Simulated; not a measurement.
# SiC (3C silicon carbide), Si107C111 defect cell: relaxing cell and atoms, relaxing the atoms and phonons

Aim: for SiC (3C silicon carbide), Si107C111 defect cell, 3 runs in a chain (relaxing cell and atoms, relaxing the atoms and phonons).

Method: DFT LDA, scalar-relativistic, plane waves, PAW.

**Measured values to compare with.**

From “On-Demand CMOS-Compatible Fabrication of Ultrathin Self-Aligned SiC Nanowire Arrays”, 2018, pmc:6267454, for a powder of SiC: lattice constant a 4.3589 Å.

The results are compared with them further down.

### 1 The starting structure

It takes space group F-43m (No. 216, cubic). The conventional cell has a = 4.360 Å, b = 4.360 Å, c = 4.360 Å, α = 90.00°, β = 90.00°, γ = 90.00°. Si (site symmetry -43m) is surrounded by 4 C at 1.89 Å. C (site symmetry -43m) has 4 Si at 1.89 Å as nearest neighbours.

As a file:

```
CELL_PARAMETERS angstrom
4.36000 0.00000 0.00000
0.00000 4.36000 0.00000
0.00000 0.00000 4.36000
ATOMIC_POSITIONS crystal
Si 0.00000 0.00000 0.00000
Si 0.00000 0.50000 0.50000
Si 0.50000 0.00000 0.50000
Si 0.50000 0.50000 0.00000
C 0.25000 0.25000 0.25000
C 0.25000 0.75000 0.75000
C 0.75000 0.25000 0.75000
C 0.75000 0.75000 0.25000
```

### 2 Relaxing cell and atoms: SiC (3C silicon carbide), no spin

Contents of input.yaml:

```yaml
crystal:
  lattice:
    - [4.36, 0.0, 0.0]
    - [0.0, 4.36, 0.0]
    - [0.0, 0.0, 4.36]
  atoms:
    - { symbol: Si, position: [0.0, 0.0, 0.0] }
    - { symbol: Si, position: [0.0, 0.5, 0.5] }
    - { symbol: Si, position: [0.5, 0.0, 0.5] }
    - { symbol: Si, position: [0.5, 0.5, 0.0] }
    - { symbol: C, position: [0.25, 0.25, 0.25] }
    - { symbol: C, position: [0.25, 0.75, 0.75] }
    - { symbol: C, position: [0.75, 0.25, 0.75] }
    - { symbol: C, position: [0.75, 0.75, 0.25] }
scf:
  occupations: { method: fixed }
output:
  forces: true
  stress: true
  eigenvalues: true
  write_density: true
  write_potential: true
  elf: true
  volumetric_format: npy
hamiltonian:
  xc: lda
kpoints:
  mp_grid: { grid: [6, 6, 6] }
basis:
  ecutwfc: 500
relax:
  f_tol: 0.002
  max_steps: 60
  cell: { stress_tol: 0.05 }
```

Command:

```sh
> dft run input.yaml --threads 8 --pin off --max-ram 20480MiB --backend cpu --events-out ev --progress --plain --runs-dir out
```

The program printed:

```text
Warning: RAYON_NUM_THREADS=8 ignored (pool sized by the plan → 8); use --threads N
Engine: dft, aarch64-unknown-linux-gnu
Pseudopotentials: kind: paw
Pseudopotential: Si, paw, valence charge 4, recommended cutoff 420 eV (normal), Si.paw
Pseudopotential: C, paw, valence charge 4, recommended cutoff 420 eV (normal), C.paw
Functional definition: SPW92
  exchange = slater_x
  correlation = pw_c
Crystal: 8 atoms, lattice volume = 82.882 Å³
Basis set: ecut = 500 eV, 2103 PW (Γ)
Bands: 24, of which v1, the nominal top of the filled ones, is band 16 counted from 1 (15 counted from 0)
Symmetry: 96 space group operations
Space group: F-43m (ITA 216), of the structure as read, at distance tolerance 4.4e-5 Å
k-points: 20 of 216 (time reversal used)
Non-local potential: Si, projectors of the file, l = 0: 2, l = 1: 2, l = 2: 2
Non-local potential: C, projectors of the file, l = 0: 2, l = 1: 2, l = 2: 1
PAW form: soft (Blöchl's): semilocal exchange-correlation on the pseudo side does not see the compensation charge
PAW frozen core: Si, regenerated for the run's functional, and the local potential with it (the file was generated under x = pbe(κ = 0.804, μ = 0.2195149727645171), c = pbe(β = 0.06672455060314922))
PAW frozen core: C, regenerated for the run's functional, and the local potential with it (the file was generated under x = pbe(κ = 0.804, μ = 0.2195149727645171), c = pbe(β = 0.06672455060314922))
PAW one-centre angular grid: Si, 110 points (default); XC on 64 Gauss nodes
PAW one-centre angular grid: C, 110 points (default); XC on 64 Gauss nodes
Initial density: superposition of atomic densities (neutral atoms: chi_scale 0, normalization atom), corrected by the library's trained network
Initial wavefunctions: pseudopotential atomic-orbital guess
Functional: x = slater, c = lda
SCF iter   1: F=—  HF=-3408.808270 eV  |F-HF|=—  |Δ(HF+E_count)|=         —  Δρ=7.67e-3  dr2=4.86e-2  ethr=1.77e-3  ⟨swp⟩=4.4  Hψ=2181  notcnv=0  defer=96
preconditioner: auto → Resta (q_TF=auto, 2.328 Å⁻¹)  ε∞=4.8  [insulator: Δε(μ)=1.244 eV  Ē_g=11.823 eV  n_scr=18 (ndim 8)  ℏωp=23.1 eV  f_vac=0.000  ε∞_Penn≈4.8]
SCF iter   2: F=—  HF=-3408.795143 eV  |F-HF|=—  |Δ(HF+E_count)|=   1.31e-2  Δρ=3.35e-3  dr2=5.28e-3  ethr=1.52e-4  ⟨swp⟩=2.9  Hψ=911  notcnv=0  defer=103
SCF iter   3: F=—  HF=-3408.793780 eV  |F-HF|=—  |Δ(HF+E_count)|=   1.36e-3  Δρ=1.10e-3  dr2=4.83e-4  ethr=1.65e-5  ⟨swp⟩=2.6  Hψ=745  notcnv=0  defer=103
SCF iter   4: F=—  HF=-3408.793652 eV  |F-HF|=—  |Δ(HF+E_count)|=   1.28e-4  Δρ=6.84e-5  dr2=2.15e-6  ethr=1.51e-6  ⟨swp⟩=2.0  Hψ=718  notcnv=0  defer=84
SCF iter   5: F=—  HF=-3408.793655 eV  |F-HF|=—  |Δ(HF+E_count)|=   2.52e-6  Δρ=7.73e-6  dr2=4.38e-8  ethr=6.71e-9  ⟨swp⟩=2.2  Hψ=734  notcnv=0  defer=71
SCF iter   6: F=-3408.793655 eV  HF=-3408.793655 eV  |F-HF|=3.27e-10  |Δ(HF+E_count)|=   4.99e-9  Δρ=1.17e-6  dr2=1.14e-9  ethr=1.37e-10  ⟨swp⟩=12.0  Hψ=3524  notcnv=0
SCF 1 converged in 6 iterations: F = -3408.793655 eV  dr2 = 1.14e-9
relax step   1: F+E_penalty+E_count = -3408.79365470 eV  Δ(F+E_penalty+E_count) = +0.000e0 eV  max|allowed force component| = 1.836e-16 eV/Å  Δτ_max = 0.0000 Å  P = -4.718 GPa  Ω = 82.882 Å³  (6 SCF iters, dr2 threshold 1.00e-7 eV, accepted)
Crystal: 8 atoms, lattice volume = 81.933 Å³
Initial density: handed on by an earlier stage of this run
Initial wavefunctions: those handed on with the density
iter 1 solved again at ethr=2.94e-5 eV; its pass at ethr=3.10e-3 eV (dr2=9.41e-3 eV) is discarded
SCF iter   1: F=—  HF=-3408.817360 eV  |F-HF|=—  |Δ(HF+E_count)|=         —  Δρ=2.98e-3  dr2=8.92e-3  ethr=2.94e-5  ⟨swp⟩=1.8  Hψ=1817  notcnv=0  defer=103
preconditioner: auto → Resta (q_TF=auto, 2.333 Å⁻¹)  ε∞=4.8  [insulator: Δε(μ)=1.350 eV  Ē_g=11.953 eV  n_scr=18 (ndim 8)  ℏωp=23.2 eV  f_vac=0.000  ε∞_Penn≈4.8]
SCF iter   2: F=—  HF=-3408.814592 eV  |F-HF|=—  |Δ(HF+E_count)|=   2.77e-3  Δρ=7.96e-4  dr2=6.80e-4  ethr=2.79e-5  ⟨swp⟩=2.9  Hψ=782  notcnv=0  defer=99
SCF iter   3: F=—  HF=-3408.814377 eV  |F-HF|=—  |Δ(HF+E_count)|=   2.15e-4  Δρ=2.72e-4  dr2=5.64e-5  ethr=2.12e-6  ⟨swp⟩=2.8  Hψ=761  notcnv=0  defer=90
SCF iter   4: F=-3408.814363 eV  HF=-3408.814363 eV  |F-HF|=8.77e-8  |Δ(HF+E_count)|=   1.41e-5  Δρ=2.69e-5  dr2=4.93e-7  ethr=2.50e-9  ⟨swp⟩=12.3  Hψ=4335  notcnv=0
SCF 2 converged in 4 iterations: F = -3408.814363 eV  dr2 = 4.93e-7
relax step   2: F+E_penalty+E_count = -3408.81436261 eV  Δ(F+E_penalty+E_count) = -2.071e-2 eV  max|allowed force component| = 2.310e-16 eV/Å  Δτ_max = 0.0000 Å  P = -2.228 GPa  Ω = 81.933 Å³  energy of the carried Pulay correction = +6.294e-5 eV  (4 SCF iters, dr2 threshold 8.00e-7 eV, accepted)
Crystal: 8 atoms, lattice volume = 81.102 Å³
iter 1 solved again at ethr=2.33e-5 eV; its pass at ethr=3.10e-3 eV (dr2=7.44e-3 eV) is discarded
SCF iter   1: F=—  HF=-3408.822448 eV  |F-HF|=—  |Δ(HF+E_count)|=         —  Δρ=2.69e-3  dr2=7.14e-3  ethr=2.33e-5  ⟨swp⟩=1.9  Hψ=1815  notcnv=0  defer=101
preconditioner: auto → Resta (q_TF=auto, 2.337 Å⁻¹)  ε∞=4.8  [insulator: Δε(μ)=1.337 eV  Ē_g=12.028 eV  n_scr=18 (ndim 8)  ℏωp=23.3 eV  f_vac=0.000  ε∞_Penn≈4.8]
SCF iter   2: F=—  HF=-3408.820234 eV  |F-HF|=—  |Δ(HF+E_count)|=   2.21e-3  Δρ=7.22e-4  dr2=5.54e-4  ethr=2.23e-5  ⟨swp⟩=2.9  Hψ=780  notcnv=0  defer=98
SCF iter   3: F=—  HF=-3408.820062 eV  |F-HF|=—  |Δ(HF+E_count)|=   1.72e-4  Δρ=2.46e-4  dr2=4.56e-5  ethr=1.73e-6  ⟨swp⟩=2.9  Hψ=769  notcnv=0  defer=84
SCF iter   4: F=-3408.820051 eV  HF=-3408.820051 eV  |F-HF|=5.78e-8  |Δ(HF+E_count)|=   1.08e-5  Δρ=2.39e-5  dr2=3.72e-7  ethr=2.50e-9  ⟨swp⟩=12.7  Hψ=4341  notcnv=0
SCF 3 converged in 4 iterations: F = -3408.820051 eV  dr2 = 3.72e-7
relax step   3: F+E_penalty+E_count = -3408.82005100 eV  Δ(F+E_penalty+E_count) = -5.688e-3 eV  max|allowed force component| = 1.608e-16 eV/Å  Δτ_max = 0.0000 Å  P = +0.072 GPa  Ω = 81.102 Å³  energy of the carried Pulay correction = +1.186e-4 eV  (4 SCF iters, dr2 threshold 8.00e-7 eV, accepted)
Crystal: 8 atoms, lattice volume = 81.128 Å³
iter 1 solved again at ethr=1.74e-8 eV; its pass at ethr=3.10e-3 eV (dr2=5.57e-6 eV) is discarded
SCF iter   1: F=—  HF=-3408.820057 eV  |F-HF|=—  |Δ(HF+E_count)|=         —  Δρ=7.86e-5  dr2=5.31e-6  ethr=1.74e-8  ⟨swp⟩=1.0  Hψ=1760  notcnv=0
preconditioner: auto → Resta (q_TF=auto, 2.336 Å⁻¹)  ε∞=4.8  [insulator: Δε(μ)=1.299 eV  Ē_g=12.009 eV  n_scr=18 (ndim 8)  ℏωp=23.3 eV  f_vac=0.000  ε∞_Penn≈4.8]
SCF iter   2: F=—  HF=-3408.820055 eV  |F-HF|=—  |Δ(HF+E_count)|=   1.76e-6  Δρ=2.27e-5  dr2=3.59e-7  ethr=1.66e-8  ⟨swp⟩=2.9  Hψ=749  notcnv=0
SCF iter   3: F=—  HF=-3408.820055 eV  |F-HF|=—  |Δ(HF+E_count)|=   1.57e-7  Δρ=6.37e-6  dr2=1.46e-8  ethr=1.12e-9  ⟨swp⟩=2.1  Hψ=676  notcnv=0
SCF iter   4: F=-3408.820055 eV  HF=-3408.820055 eV  |F-HF|=5.46e-11  |Δ(HF+E_count)|=   6.36e-9  Δρ=3.76e-7  dr2=9.14e-11  ethr=4.10e-11  ⟨swp⟩=9.3  Hψ=3130  notcnv=0
SCF 4 converged in 4 iterations: F = -3408.820055 eV  dr2 = 9.14e-11
relax step   4: F+E_penalty+E_count = -3408.82005523 eV  Δ(F+E_penalty+E_count) = -4.228e-6 eV  max|allowed force component| = 1.391e-16 eV/Å  Δτ_max = 0.0000 Å  P = -0.000 GPa  Ω = 81.128 Å³  energy of the carried Pulay correction = +1.169e-4 eV  (4 SCF iters, dr2 threshold 1.31e-8 eV, accepted)
Initial wavefunctions: pseudopotential atomic-orbital guess (no wavefunctions were taken with the density)
iter 1 solved again at ethr=3.92e-8 eV; its pass at ethr=3.10e-3 eV (dr2=1.26e-5 eV) is discarded
SCF iter   1: F=—  HF=-3408.819945 eV  |F-HF|=—  |Δ(HF+E_count)|=         —  Δρ=1.15e-5  dr2=8.66e-9  ethr=3.92e-8  ⟨swp⟩=3.5  Hψ=3468  notcnv=0  defer=105
preconditioner: auto → Resta (q_TF=auto, 2.336 Å⁻¹)  ε∞=4.8  [insulator: Δε(μ)=1.300 eV  Ē_g=12.015 eV  n_scr=18 (ndim 8)  ℏωp=23.3 eV  f_vac=0.000  ε∞_Penn≈4.8]
SCF iter   2: F=—  HF=-3408.819945 eV  |F-HF|=—  |Δ(HF+E_count)|=   6.14e-8  Δρ=5.93e-6  dr2=2.20e-9  ethr=2.70e-11  ⟨swp⟩=2.9  Hψ=819  notcnv=0  defer=93
SCF iter   3: F=-3408.819945 eV  HF=-3408.819945 eV  |F-HF|=7.73e-12  |Δ(HF+E_count)|=   5.89e-9  Δρ=2.54e-7  dr2=5.88e-12  ethr=1.00e-12  ⟨swp⟩=11.3  Hψ=3179  notcnv=0
SCF 5 converged in 3 iterations: F = -3408.819945 eV  dr2 = 5.88e-12
relax step   5: F+E_penalty+E_count = -3408.81994465 eV  Δ(F+E_penalty+E_count) = +1.106e-4 eV  max|allowed force component| = 1.451e-16 eV/Å  Δτ_max = 0.0000 Å  P = -0.002 GPa  Ω = 81.128 Å³  stress off target by 1.82e-3 GPa  SCF on the basis re-selected at this cell (its energy is not comparable with the rows above)  (3 SCF iters)
basis re-selected at this cell: Δ(F+E_penalty+E_count) = +1.106e-4 eV, ΔP = -0.002 GPa vs the last step (what re-selecting the basis moved, of the pressure what is left beyond the Pulay correction that the steps carried, after the strain that the cell walked since its last selection, with what the two solves' SCF thresholds leave and, on support functions, any second-order correction that the steps lacked; it is no measure of the basis error at this ecutwfc). This SCF's stress stands 1.82e-3 GPa from its target on what of the cell is left free (relax.cell.stress_tol is 5.00e-2 GPa) and its largest allowed force component is 1.45e-16 eV/Å (relax.f_tol is 2.00e-3 eV/Å): within both
SCF converged after 3 iterations
Free energy (F): -3408.819945 eV
Harris-Foulkes:  -3408.819945 eV  (|F-HF|=7.73e-12)
Internal energy: -3408.819945 eV  (E = F + TS)
E sigma→0 (E₀):  -3408.819945 eV
Fermi energy:    9.496747 eV
--- Per-component energies (eV) ---
  E_band       = 114.607363
  E_kinetic    = 546.993911
  E_local      = -420.341390  (includes V_loc(G=0)·N_el)
  E_nonlocal   = 217.031246
  E_hartree    = 126.328234
  E_xc         = -420.234888
  E_vxc        = -439.259134  (∫ρ·V_xc dr)
  E_paw        = -2312.424861  (= ΣΔE_a)
  E_vpaw       = -42.473792  (= ΣTr[D̂ρ^β])
  E_aug_tail   = 0.000039  (compensation charges beyond the density's cutoff)
  E_ewald      = -1146.760888
  E_core_change = 0.588653  (= ΣΔE_core)
  E_smearing   = -0.000000  (= −TS)
  E_closure    = 0.000000  (closes the sum)
  Σ components = -3408.819945   (vs F -3408.819945, Δ=0.00e0)
--- Forces (eV/Å), atoms counted from 1 ---
  atom   1  Si     0.00000000     0.00000000     0.00000000
  atom   2  Si     0.00000000     0.00000000     0.00000000
  atom   3  Si     0.00000000     0.00000000     0.00000000
  atom   4  Si     0.00000000     0.00000000     0.00000000
  atom   5  C     -0.00000000    -0.00000000    -0.00000000
  atom   6  C     -0.00000000    -0.00000000    -0.00000000
  atom   7  C     -0.00000000    -0.00000000    -0.00000000
  atom   8  C     -0.00000000    -0.00000000    -0.00000000
  max |Σ_I F_I| component: 5.02e-16 eV/Å
--- Stress (GPa, compression-positive) ---
       -0.001815      -0.000000       0.000000
        0.000000      -0.001815      -0.000000
       -0.000000       0.000000      -0.001815
  P = ⅓ Tr σ = -0.0018 GPa (-0.018 kbar)
--- Band table (eV; the first three rows and the last of 20) ---
  k-point 0: bands = ["-5.9789", "-0.7813", "-0.7813", "-0.7813", "1.6152", "1.6152", "1.6152", "6.2649", "6.2649", "6.2649", "6.2649", "6.2649", "6.2649", "9.4967", "9.4967", "9.4967", "10.7972", "10.7972", "10.7972", "13.7592", "13.7592", "13.7592", "16.0007", "16.8340"]
  k-point 1: bands = ["-5.7943", "-1.7358", "-0.7227", "-0.7227", "1.7631", "1.7631", "2.7039", "5.7776", "5.7776", "5.8001", "5.8001", "6.4143", "6.4143", "8.9726", "9.1513", "9.1513", "11.1266", "11.6609", "11.6609", "13.9813", "14.5798", "14.5798", "16.1834", "16.6175"]
  k-point 2: bands = ["-5.2453", "-3.1418", "-0.5962", "-0.5962", "2.1477", "2.1477", "4.4729", "4.8956", "4.8956", "5.0282", "5.0282", "6.8512", "6.8512", "7.7455", "8.3718", "8.3718", "12.0937", "13.4563", "13.4563", "14.6624", "15.0481", "16.5772", "16.5772", "16.9641"]
  k-point 19: bands = ["-2.2857", "-2.2857", "-2.2857", "-2.2857", "0.8322", "0.8322", "0.8322", "0.8322", "8.4366", "8.4366", "8.4366", "8.4366", "8.4366", "8.4366", "8.4366", "8.4366", "15.0614", "15.0614", "15.0614", "15.0614", "16.7172", "16.7172", "16.7172", "16.7172"]
--- Relaxed structure (4 steps of the walk, 4 accepted, 1 SCFs on fresh bases) ---
  F+E_penalty+E_count = -3408.81994465 eV   max|allowed force component| = 1.451e-16 eV/Å   (the final SCF, on the basis selected at the relaxed cell)
  cell:  # Å, volume = 81.1276 Å³
    - [4.329020029150136, -2.888894916580853e-33, 7.061743129419865e-34]
    - [-2.1185229388259594e-33, 4.329020029150136, -3.241982073051847e-33]
    - [2.7604995869550378e-33, -1.1876567990387955e-33, 4.329020029150136]
  atoms:
    - { symbol: Si, position: [4.02055015820697e-34, 7.89126972148344e-35, 6.441852833864034e-35] }
    - { symbol: Si, position: [5.106462493058336e-34, 0.5, 0.5] }
    - { symbol: Si, position: [0.5, 1.4494168876194072e-35, 0.5] }
    - { symbol: Si, position: [0.5, 0.5, -5.337535205201621e-35] }
    - { symbol: C, position: [0.25, 0.25, 0.25] }
    - { symbol: C, position: [0.25, 0.7500000000000001, 0.7500000000000001] }
    - { symbol: C, position: [0.7500000000000001, 0.25, 0.7500000000000001] }
    - { symbol: C, position: [0.7500000000000001, 0.7500000000000001, 0.25] }
```

Run time: 6.7 s. Hardware: 8 threads of Arm Neoverse V1, shared host; peak memory 0.41 GiB.

Relaxation path:

| step | energy from step 1 (eV/cell) | largest force component (eV/Å) | pressure (GPa) | volume (Å³) |
| --- | --- | --- | --- | --- |
| 1 | 0.0000 | 0.0000 | -4.72 | 82.88 |
| 2 | -0.0207 | 0.0000 | -2.23 | 81.93 |
| 3 | -0.0264 | 0.0000 | 0.07 | 81.10 |
| 4 | -0.0264 | 0.0000 | 0.00 | 81.13 |
| 5 | -0.0263 | 0.0000 | 0.00 | 81.13 |

Step 1 is the start. Step 5 repeats the geometry before it on a plane-wave basis chosen anew for that cell, so its energy need not be comparable with the rows above.

|  | before | after | change |
| --- | --- | --- | --- |
| a (Å) | 4.360 | 4.329 | -0.7 % |
| b (Å) | 4.360 | 4.329 | -0.7 % |
| c (Å) | 4.360 | 4.329 | -0.7 % |
| volume (Å³/atom) | 10.36 | 10.14 | -2.1 % |
| shortest distance (Å) | 1.888 | 1.875 | -0.7 % |
| space group (0.01 Å) | F-43m | F-43m | same |

Forces and stress were held to the start's 96 operations: a distortion of lower symmetry was not tested.

Density in a lattice plane of the grid's cell (edges 4.33 and 4.33 Å, at 0.000 of the third edge), which holds Si.

Ten even steps from '0' (0.05 e/Å³) to '9' (0.44 e/Å³):
```
124787542100000124578742
457998643210001234689975
779998754322122345789997
778888765443334456788887
556677777665556677777665
334456788887778888765443
122345789997779998754322
001234689975457998643210
000124578742124787542100
000123577630003677532100
000124578742124787542100
001234689975457998643210
122345789997779998754322
334456788887778888765443
556677777665556677777665
778888765443334456788887
779998754322122345789997
457998643210001234689975
124787542100000124578742
003677532100000123577630
```
Columns run along the first of these edges and rows up along the second, over one cell in 24 and 20 even steps from the bottom left corner. Atoms in the plane (fractional): Si at (0.00, 0.00), Si at (0.50, 0.50).

ELF in the same plane.

Values, 12 rows by 12 columns:
```
0.16 0.31 0.57 0.47 0.22 0.07 0.04 0.07 0.22 0.47 0.57 0.31
0.33 0.57 0.72 0.61 0.41 0.22 0.14 0.22 0.41 0.61 0.72 0.57
0.33 0.47 0.61 0.64 0.61 0.47 0.33 0.47 0.61 0.64 0.61 0.47
0.14 0.22 0.41 0.61 0.72 0.57 0.33 0.57 0.72 0.61 0.41 0.22
0.04 0.07 0.22 0.47 0.57 0.31 0.16 0.31 0.57 0.47 0.22 0.07
0.02 0.04 0.14 0.33 0.33 0.16 0.49 0.16 0.33 0.33 0.14 0.04
0.04 0.07 0.22 0.47 0.57 0.31 0.16 0.31 0.57 0.47 0.22 0.07
0.14 0.22 0.41 0.61 0.72 0.57 0.33 0.57 0.72 0.61 0.41 0.22
0.33 0.47 0.61 0.64 0.61 0.47 0.33 0.47 0.61 0.64 0.61 0.47
0.33 0.57 0.72 0.61 0.41 0.22 0.14 0.22 0.41 0.61 0.72 0.57
0.16 0.31 0.57 0.47 0.22 0.07 0.04 0.07 0.22 0.47 0.57 0.31
0.49 0.16 0.33 0.33 0.14 0.04 0.02 0.04 0.14 0.33 0.33 0.16
```
Columns run along the first of these edges and rows up along the second, over one cell in 12 and 12 even steps from the bottom left corner. Atoms in the plane (fractional): Si at (0.00, 0.00), Si at (0.50, 0.50).

Both are smooth fields of the valence electrons: close to the nuclei they are not physical.

The highest ELF values outside the cores: 0.93 on the C–Si line, 0.9 Å from C.

(Part 1 of 3 ends here.)
